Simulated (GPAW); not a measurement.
Crystal: AgAu3.

```
Au Ag
1.0
     4.12163    0.00000    0.00000
     0.00000    4.12163    0.00000
     0.00000    0.00000    4.12163
Au Ag
3 1
Direct
  0.00000 0.00000 0.50000
  0.00000 0.50000 0.00000
  0.50000 0.00000 0.00000
  0.50000 0.50000 0.50000
```

The cell comes from a database or a generator and needn't be the stable form of this composition.

| Quantity | Value |
| --- | --- |
| Program | GPAW 26.7.0 |
| Task | relaxation of cell and atoms |
| Functional | PBEsol |
| Dispersion | D3 |
| Potentials or basis | PAW data sets generated in the run's folder for this functional |
| Cutoff | 600 eV |
| Basis | pw |
| k mesh | 7 × 7 × 7 |
| Occupations | fermi-dirac, width 0.05 eV |
| Spin | no spin polarisation |

At the start: pressure -8.0 GPa; volume 17.50 Å³/atom.

Task: Where does the relaxation end?

Result: Over 4 steps the energy falls by 25.8 meV/atom and the volume is 16.56 Å³/atom (-5.4 %); space group Pm-3m (No. 221, to 0.05 Å).

Step by step:
```tsv
step	energy change (eV)	largest force (eV/Å)	pressure (GPa)	volume (Å³)
1	0.0000	0.0000	-8.02	70.02
2	-0.0304	0.0000	-6.90	69.36
3	-0.1014	0.0000	1.23	65.72
4	-0.1031	0.0000	-0.14	66.24
```

Final structure:
```yaml
crystal:
  lattice:
    - [4.04606, 0.00000, 0.00000]
    - [0.00000, 4.04606, 0.00000]
    - [0.00000, 0.00000, 4.04606]
  atoms:
    - { symbol: Au, position: [0.00000, 0.00000, 0.50000] }
    - { symbol: Au, position: [0.00000, 0.50000, 0.00000] }
    - { symbol: Au, position: [0.50000, 0.00000, 0.00000] }
    - { symbol: Ag, position: [0.50000, 0.50000, 0.50000] }
```

Caveat: with this Au data set, volumes or pressures lay over 1.5 % or 2 GPa off other programs in two to four cells of ten; the real-space grid changes only in steps as the cell moves; pairwise dispersion overbinds metals, which lowers pressure and volume.

The PBEsol+D3 cell relaxation behind this (4 atoms in its input) took 3 min (wall time) on one thread of Arm Neoverse V1. The host was shared, so the time is rough.
